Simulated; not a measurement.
# In2Se3: guest atoms put in, part 3 of 3

Aim: for In2Se3, relax the crystal, put K on empty sites and find the uptake energy and the swelling and put Ca on empty sites and find the uptake energy and the swelling.

DFT r2SCAN, scalar-relativistic, plane waves, PAW.

### 11 Variant: structure, spin_polarized true

File input.yaml:

```yaml
crystal:
  lattice:
    - [4.1108380525, 0.0002653616, -0.0027177178]
    - [2.0539886648, 3.5617093731, -0.0054629696]
    - [0.0095583914, 0.0163203818, 10.9022341568]
  atoms:
    - { symbol: In, position: [0.3332962321, 0.3332580439, 0.843843874] }
    - { symbol: In, position: [0.6667037679, 0.6667419561, 0.156156126] }
    - { symbol: Se, position: [0.0, 0.0, 0.0] }
    - { symbol: Se, position: [0.3333691192, 0.3333231825, 0.2896558972] }
    - { symbol: Se, position: [0.6666308808, 0.6666768175, 0.7103441028] }
    - { symbol: K, position: [0.0, 0.0, 0.5] }
basis:
  ecutwfc: 500
kpoints:
  mp_grid: { grid: [8, 8, 4] }
hamiltonian:
  xc: r2scan
scf:
  occupations: { method: gaussian, width: 0.1 }
output:
  forces: true
  eigenvalues: true
  stress: true
magnetization:
  spin_polarized: true
```

The run is started by

```
dft run input.yaml --threads 2 --pin off --max-ram 5120MiB --backend cpu --events-out ev --progress --plain --runs-dir out
```

Standard output, shortened:

```text
Warning: RAYON_NUM_THREADS=2 ignored (pool sized by the plan → 2); use --threads N
[...]
Pseudopotentials: kind: paw
Pseudopotential: In, paw, valence charge 13, recommended cutoff 500 eV (meta_gga), In.paw
Pseudopotential: Se, paw, valence charge 16, recommended cutoff 500 eV (meta_gga), Se.paw
Pseudopotential: K, paw, valence charge 9, recommended cutoff 500 eV (meta_gga), K.paw
Functional definition: r2SCAN
[...]
Crystal: 6 atoms, lattice volume = 159.621 Å³
[...]
  atom   3  Se     0.00000000     0.00000000     0.00000000
  atom   4  Se    -0.00004939     0.00010249     0.00413638
  atom   5  Se     0.00004939    -0.00010249    -0.00413638
  atom   6  K      0.00000000     0.00000000     0.00000000
[...]
--- Stress (GPa, compression-positive) ---
        0.028027       0.005105      -0.006681
        0.005105       0.014373      -0.009751
       -0.006681      -0.009751       0.008906
  P = ⅓ Tr σ = 0.0171 GPa (0.171 kbar)
--- Band table (eV; the first three rows and the last of 264) ---
[...]
```

It took 1.7 min on 2 threads of Arm Neoverse V2, shared host; peak memory 1.9 GiB.

| run | ending | energy change | pressure (GPa) | gap (eV) | force (eV/Å) | cycles | time |
| --- | --- | --- | --- | --- | --- | --- | --- |
| step 9 | converged | 0 | 0.0 | 0.00 | 0.00 | - | 3.8 min |
| variant | converged | 0.0 meV/atom | 0.0 | 0.00 | 0.00 | 16 | 1.7 min |

With the changed spin polarisation the energy stays within 0.5 meV/atom: no moment was seeded, so none could form, and both runs end non-magnetic.

### 12 Next: 1 K put on empty site 1 in a repeat of 4 host cells

The empty site lies 2.87 Å from the nearest host atom; the cell of 4 host cells is widened for the start only if the site is tight.

The cell holds 8 In, 12 Se, 1 K: a = 7.951 Å, b = 7.951 Å, c = 10.870 Å, α = 89.83°, β = 89.91°, γ = 60.03°.

### 13 A first look at the start

File input.yaml:

```yaml
crystal:
  lattice:
    - [7.9508175218, 0.0, 0.0]
    - [3.972197468, 6.8880625342, 0.0]
    - [0.0164400351, 0.028333768, 10.8698924797]
  atoms:
    - { symbol: In, position: [0.1665757481, 0.1670122069, 0.8279174998] }
    - { symbol: In, position: [0.1665757481, 0.6670122069, 0.8279174998] }
    - { symbol: In, position: [0.6665757481, 0.1670122069, 0.8279174998] }
    - { symbol: In, position: [0.6665757481, 0.6670122069, 0.8279174998] }
    - { symbol: In, position: [0.3334242519, 0.3329877931, 0.1720825002] }
    - { symbol: In, position: [0.3334242519, 0.8329877931, 0.1720825002] }
    - { symbol: In, position: [0.8334242519, 0.3329877931, 0.1720825002] }
    - { symbol: In, position: [0.8334242519, 0.8329877931, 0.1720825002] }
    - { symbol: Se, position: [0.0, 0.0, 0.0] }
    - { symbol: Se, position: [0.0, 0.5, 0.0] }
    - { symbol: Se, position: [0.5, 0.0, 0.0] }
    - { symbol: Se, position: [0.5, 0.5, 0.0] }
    - { symbol: Se, position: [0.1667197788, 0.1657153468, 0.2937062652] }
    - { symbol: Se, position: [0.1667197788, 0.6657153468, 0.2937062652] }
    - { symbol: Se, position: [0.6667197788, 0.1657153468, 0.2937062652] }
    - { symbol: Se, position: [0.6667197788, 0.6657153468, 0.2937062652] }
    - { symbol: Se, position: [0.3332802212, 0.3342846532, 0.706293735] }
    - { symbol: Se, position: [0.3332802212, 0.8342846532, 0.706293735] }
    - { symbol: Se, position: [0.8332802212, 0.3342846532, 0.706293735] }
    - { symbol: Se, position: [0.8332802212, 0.8342846532, 0.706293735] }
    - { symbol: K, position: [0.0, 0.0, 0.5000000003] }
basis:
  ecutwfc: 500
kpoints:
  mp_grid: { grid: [4, 4, 2] }
hamiltonian:
  xc: r2scan
scf:
  occupations: { method: gaussian, width: 0.1 }
output:
  forces: true
  stress: true
  eigenvalues: true
```

The run is started by

```
dft run input.yaml --threads 2 --pin off --max-ram 5120MiB --backend cpu --events-out ev --progress --plain --runs-dir out
```

Standard output:

```text
Warning: RAYON_NUM_THREADS=2 ignored (pool sized by the plan → 2); use --threads N
[... 11 set-up lines as earlier in the session ...]
Crystal: 21 atoms, lattice volume = 595.298 Å³
Basis set: ecut = 500 eV, 15121 PW (Γ), exchange–correlation on 240×240×320 points (64 copies of the dense FFT grid, shifted against one another)
Bands: 183, of which v1, the nominal top of the filled ones, is band 153 counted from 1 (152 counted from 0)
[... 1 set-up line as earlier in the session ...]
Space group: P-1 (ITA 2), of the structure as read, at distance tolerance 8.4e-5 Å
k-points: 20 of 32
[... 13 set-up lines as earlier in the session ...]
SCF iter   1: F=—  HF=-112190.085907 eV  |F-HF|=—  |Δ(HF+E_count)|=         —  Δρ=5.61e-3  dr2=1.88e-1  dr2_τ=6.54e-2  ethr=1.77e-3  ⟨swp⟩=5.2  Hψ=13504  notcnv=0  defer=223
preconditioner: auto → LDOS  [insulator: Δε(μ)=0.209 eV  Ē_g=14.663 eV  σ=0.100 eV  W_gap=0.67  n_scr=134 (ndim 8)  ℏωp=20.6 eV  f_vac=0.160  D(μ)=2.33/eV (n_scr^D=2)  ε∞_Penn≈3.0  β→1.0]
SCF iter   2: F=—  HF=-112190.236971 eV  |F-HF|=—  |Δ(HF+E_count)|=   1.51e-1  Δρ=3.11e-3  dr2=8.58e-2  dr2_τ=2.19e-3  ethr=6.16e-5  ⟨swp⟩=2.0  Hψ=7428  notcnv=0  defer=452
SCF iter   3: F=—  HF=-112190.197834 eV  |F-HF|=—  |Δ(HF+E_count)|=   3.91e-2  Δρ=6.70e-4  dr2=8.52e-3  dr2_τ=8.29e-5  ethr=2.81e-5  ⟨swp⟩=2.0  Hψ=6416  notcnv=0  defer=332
automatic band count: iteration 3 solves 177 bands in place of 183: the levels show a gap, and the empty bands left out lie too high to hold charge; the band table lists the bands solved (type scf.n_extra_bands for more)
SCF iter   4: F=—  HF=-112190.196896 eV  |F-HF|=—  |Δ(HF+E_count)|=   9.38e-4  Δρ=3.06e-4  dr2=1.33e-3  dr2_τ=1.73e-5  ethr=2.79e-6  ⟨swp⟩=2.0  Hψ=3946  notcnv=0  defer=332
SCF iter   5: F=—  HF=-112190.196560 eV  |F-HF|=—  |Δ(HF+E_count)|=   3.36e-4  Δρ=6.37e-5  dr2=4.98e-5  dr2_τ=5.10e-7  ethr=4.36e-7  ⟨swp⟩=2.0  Hψ=6260  notcnv=0  defer=332
SCF iter   6: F=—  HF=-112190.196719 eV  |F-HF|=—  |Δ(HF+E_count)|=   1.59e-4  Δρ=1.44e-5  dr2=3.06e-6  dr2_τ=1.16e-7  ethr=1.63e-8  ⟨swp⟩=2.0  Hψ=4646  notcnv=0  defer=332
SCF iter   7: F=—  HF=-112190.196718 eV  |F-HF|=—  |Δ(HF+E_count)|=   6.01e-7  Δρ=4.89e-6  dr2=2.05e-7  dr2_τ=8.45e-9  ethr=1.00e-9  ⟨swp⟩=2.0  Hψ=6203  notcnv=0  defer=332
```

It took 1.8 min on 2 threads of Arm Neoverse V2, shared host.

The run hit its time limit, so its numbers aren't used.

### 14 The cases side by side

Reference energies from separate runs at this level: K metal -1542.479 eV an atom. All energies are at zero smearing, without zero-point or thermal terms.

```csv
case,formula,energy (eV/cell),energy per guest taken up (eV),mean voltage (V),ΔV (%),Δ of the computed cell's vectors (%),space group,gap (eV)
1 K put on empty site 1 in one host cell,KIn2Se3,-29205.8220,-2.05,2.05,+18.2,+3.4 +3.4 +10.5,P-3m1,0
```

Surroundings of the first guest after relaxing: case 1, 6 host atoms (Se) from 3.30 Å.

### 15 Case: 1 Ca put on empty site 1 in one host cell

The empty site lies 2.87 Å from the nearest host atom; the cell of 1 host cell is widened for the start only if the site is tight.

The cell holds 2 In, 3 Se, 1 Ca: a = 3.975 Å, b = 3.976 Å, c = 9.864 Å, α = 89.81°, β = 89.90°, γ = 60.03°.

### 16 A first look at the start

File input.yaml:

```yaml
crystal:
  lattice:
    - [3.9754087609, 0.0, 0.0]
    - [1.986098734, 3.4440312671, 0.0]
    - [0.0164400351, 0.028333768, 9.864078364]
  atoms:
    - { symbol: In, position: [0.33315194, 0.33416877, 0.8103707] }
    - { symbol: In, position: [0.66684806, 0.66583123, 0.1896293] }
    - { symbol: Se, position: [0.0, 0.0, 0.0] }
    - { symbol: Se, position: [0.3334388, 0.33118431, 0.32365472] }
    - { symbol: Se, position: [0.6665612, 0.66881569, 0.67634528] }
    - { symbol: Ca, position: [0.0, 0.0, 0.5] }
basis:
  ecutwfc: 500
kpoints:
  mp_grid: { grid: [6, 6, 2] }
hamiltonian:
  xc: r2scan
scf:
  occupations: { method: gaussian, width: 0.1 }
output:
  forces: true
  stress: true
  eigenvalues: true
```

The run is started by

```
dft run input.yaml --threads 2 --pin off --max-ram 5120MiB --backend cpu --events-out ev --progress --plain --runs-dir out
```

Standard output, shortened:

```text
Warning: RAYON_NUM_THREADS=2 ignored (pool sized by the plan → 2); use --threads N
[...]
[... 3 set-up lines as earlier in the session ...]
Pseudopotential: Ca, paw, valence charge 10, recommended cutoff 500 eV (meta_gga), Ca.paw
[... 1 set-up line as earlier in the session ...]
[...]
Crystal: 6 atoms, lattice volume = 135.053 Å³
[...]
  atom   3  Se     0.00000000     0.00000000     0.00000000
  atom   4  Se     0.01839702     0.03153039     1.78004821
  atom   5  Se    -0.01839702    -0.03153039    -1.78004821
  atom   6  Ca     0.00000000     0.00000000     0.00000000
[...]
--- Stress (GPa, compression-positive) ---
       12.544466       0.033011      -0.089768
        0.033011      12.434742      -0.154198
       -0.089768      -0.154198       9.159861
  P = ⅓ Tr σ = 11.3797 GPa (113.797 kbar)
--- Band table (eV; the first three rows and the last of 40) ---
[...]
```

It took 20 s on 2 threads of Arm Neoverse V2, shared host; peak memory 0.82 GiB.

### 17 Next: 1 Ca put on empty site 1 in a repeat of 4 host cells

The empty site lies 2.87 Å from the nearest host atom; the cell of 4 host cells is widened for the start only if the site is tight.

The cell holds 8 In, 12 Se, 1 Ca: a = 7.951 Å, b = 7.951 Å, c = 9.864 Å, α = 89.81°, β = 89.90°, γ = 60.03°.

### 18 A first look at the start

File input.yaml:

```yaml
crystal:
  lattice:
    - [7.9508175218, 0.0, 0.0]
    - [3.972197468, 6.8880625342, 0.0]
    - [0.0164400351, 0.028333768, 9.864078364]
  atoms:
    - { symbol: In, position: [0.16657597, 0.167084385, 0.8103707] }
    - { symbol: In, position: [0.16657597, 0.667084385, 0.8103707] }
    - { symbol: In, position: [0.66657597, 0.167084385, 0.8103707] }
    - { symbol: In, position: [0.66657597, 0.667084385, 0.8103707] }
    - { symbol: In, position: [0.33342403, 0.332915615, 0.1896293] }
    - { symbol: In, position: [0.33342403, 0.832915615, 0.1896293] }
    - { symbol: In, position: [0.83342403, 0.332915615, 0.1896293] }
    - { symbol: In, position: [0.83342403, 0.832915615, 0.1896293] }
    - { symbol: Se, position: [0.0, 0.0, 0.0] }
    - { symbol: Se, position: [0.0, 0.5, 0.0] }
    - { symbol: Se, position: [0.5, 0.0, 0.0] }
    - { symbol: Se, position: [0.5, 0.5, 0.0] }
    - { symbol: Se, position: [0.1667194, 0.165592155, 0.32365472] }
    - { symbol: Se, position: [0.1667194, 0.665592155, 0.32365472] }
    - { symbol: Se, position: [0.6667194, 0.165592155, 0.32365472] }
    - { symbol: Se, position: [0.6667194, 0.665592155, 0.32365472] }
    - { symbol: Se, position: [0.3332806, 0.334407845, 0.67634528] }
    - { symbol: Se, position: [0.3332806, 0.834407845, 0.67634528] }
    - { symbol: Se, position: [0.8332806, 0.334407845, 0.67634528] }
    - { symbol: Se, position: [0.8332806, 0.834407845, 0.67634528] }
    - { symbol: Ca, position: [0.0, 0.0, 0.5] }
basis:
  ecutwfc: 500
kpoints:
  mp_grid: { grid: [4, 4, 2] }
hamiltonian:
  xc: r2scan
scf:
  occupations: { method: gaussian, width: 0.1 }
output:
  forces: true
  stress: true
  eigenvalues: true
```

The run is started by

```
dft run input.yaml --threads 2 --pin off --max-ram 5120MiB --backend cpu --events-out ev --progress --plain --runs-dir out
```

Standard output:

```text
Warning: RAYON_NUM_THREADS=2 ignored (pool sized by the plan → 2); use --threads N
[... 11 set-up lines as earlier in the session ...]
Crystal: 21 atoms, lattice volume = 540.213 Å³
Basis set: ecut = 500 eV, 13711 PW (Γ), exchange–correlation on 240×240×288 points (64 copies of the dense FFT grid, shifted against one another)
Bands: 184, of which v1, the nominal top of the filled ones, is band 153 counted from 1 (152 counted from 0)
[... 1 set-up line as earlier in the session ...]
Space group: P-1 (ITA 2), of the structure as read, at distance tolerance 8.1e-5 Å
k-points: 20 of 32
[... 2 set-up lines as earlier in the session ...]
Non-local potential: Ca, projectors of the file, l = 0: 3, l = 1: 2, l = 2: 2
[... 3 set-up lines as earlier in the session ...]
PAW frozen core: Ca, regenerated for the run's functional (the file was generated under x = pbe(κ = 0.804, μ = 0.2195149727645171), c = pbe(β = 0.06672455060314922))
[... 2 set-up lines as earlier in the session ...]
PAW one-centre angular grid: Ca, 302 points (default); XC on 160 Gauss nodes
[... 3 set-up lines as earlier in the session ...]
SCF iter   1: F=—  HF=-112470.105790 eV  |F-HF|=—  |Δ(HF+E_count)|=         —  Δρ=5.93e-3  dr2=1.91e-1  dr2_τ=6.96e-2  ethr=1.77e-3  ⟨swp⟩=6.7  Hψ=15101  notcnv=0  defer=132
preconditioner: auto → LDOS  [insulator: Δε(μ)=0.232 eV  Ē_g=14.377 eV  σ=0.100 eV  W_gap=0.82  n_scr=128 (ndim 8)  ℏωp=21.3 eV  f_vac=0.084  D(μ)=1.42/eV (n_scr^D=2)  ε∞_Penn≈3.2  β→1.0]
SCF iter   2: F=—  HF=-112470.316476 eV  |F-HF|=—  |Δ(HF+E_count)|=   2.11e-1  Δρ=3.90e-3  dr2=1.67e-1  dr2_τ=4.10e-3  ethr=6.25e-5  ⟨swp⟩=2.0  Hψ=7444  notcnv=0  defer=476
SCF iter   3: F=—  HF=-112470.257228 eV  |F-HF|=—  |Δ(HF+E_count)|=   5.92e-2  Δρ=8.27e-4  dr2=1.76e-2  dr2_τ=1.91e-4  ethr=5.45e-5  ⟨swp⟩=2.0  Hψ=6408  notcnv=0  defer=416
automatic band count: iteration 3 solves 181 bands in place of 184: the levels show a gap, and the empty bands left out lie too high to hold charge; the band table lists the bands solved (type scf.n_extra_bands for more)
SCF iter   4: F=—  HF=-112470.254350 eV  |F-HF|=—  |Δ(HF+E_count)|=   2.88e-3  Δρ=3.18e-4  dr2=6.96e-4  dr2_τ=1.81e-5  ethr=5.75e-6  ⟨swp⟩=2.0  Hψ=4705  notcnv=0  defer=336
automatic band count: iteration 4 solves 177 bands in place of 181: the levels show a gap, and the empty bands left out lie too high to hold charge; the band table lists the bands solved (type scf.n_extra_bands for more)
SCF iter   5: F=—  HF=-112470.254229 eV  |F-HF|=—  |Δ(HF+E_count)|=   1.21e-4  Δρ=6.44e-5  dr2=2.80e-5  dr2_τ=9.29e-7  ethr=2.28e-7  ⟨swp⟩=2.5  Hψ=6082  notcnv=0  defer=336
SCF iter   6: F=—  HF=-112470.254455 eV  |F-HF|=—  |Δ(HF+E_count)|=   2.25e-4  Δρ=2.00e-5  dr2=8.68e-6  dr2_τ=1.25e-7  ethr=9.16e-9  ⟨swp⟩=2.0  Hψ=5322  notcnv=0  defer=336
SCF iter   7: F=—  HF=-112470.254454 eV  |F-HF|=—  |Δ(HF+E_count)|=   1.25e-6  Δρ=6.34e-6  dr2=3.30e-7  dr2_τ=2.41e-8  ethr=2.84e-9  ⟨swp⟩=2.0  Hψ=3944  notcnv=0  defer=336
```

It took 1.7 min on 2 threads of Arm Neoverse V2, shared host.

It was stopped at the time limit.

### 19 Summary of results

What follows sums up all 3 parts.

```
                                                                    quantity                                                                      value
                                                                relaxed cell  a = 3.975 Å, b = 3.976 Å, c = 9.864 Å, α = 89.81°, β = 89.90°, γ = 60.03°
                                                        space group (0.01 Å)                                                                P-1 (No. 2)
                                                                      volume                                                              27.01 Å³/atom
     formation energy (elements from runs with the same settings, not shown)                                                              -0.66 eV/atom
                                    1 K put on empty site 1 in one host cell                                -2.05 eV (2.05 V), volume +18.2 %, gap 0 eV
                         1 K put on empty site 1 in a repeat of 4 host cells                                            last run: coarse probe, timeout
                                   1 Ca put on empty site 1 in one host cell                                          last run: coarse probe, converged
                        1 Ca put on empty site 1 in a repeat of 4 host cells                                            last run: coarse probe, timeout
             step 4, run with mp_grid.shift [0.5, 0.5, 0.5] (against step 3)               -0.1 meV/atom; the gap on the mesh goes from 0.54 to 0.63 eV
step 11, run with an altered structure, spin_polarized true (against step 9)                                                               0.0 meV/atom
```

Relaxation left the volume within 0.5 % of the start. Uptake of K from K metal is favourable, by 2.05 eV at best (2.05 V), with the volume changing by +18.2 %. The host's gap of 0.54 eV closes in at least one case: the change in the count of electrons leaves a band partly filled. Cases that were not finished in the time allowed give no energy. No energy is quoted for cases whose relaxation was not finished. Spin polarisation is off in the runs that give these values; a magnetic solution could lie lower.
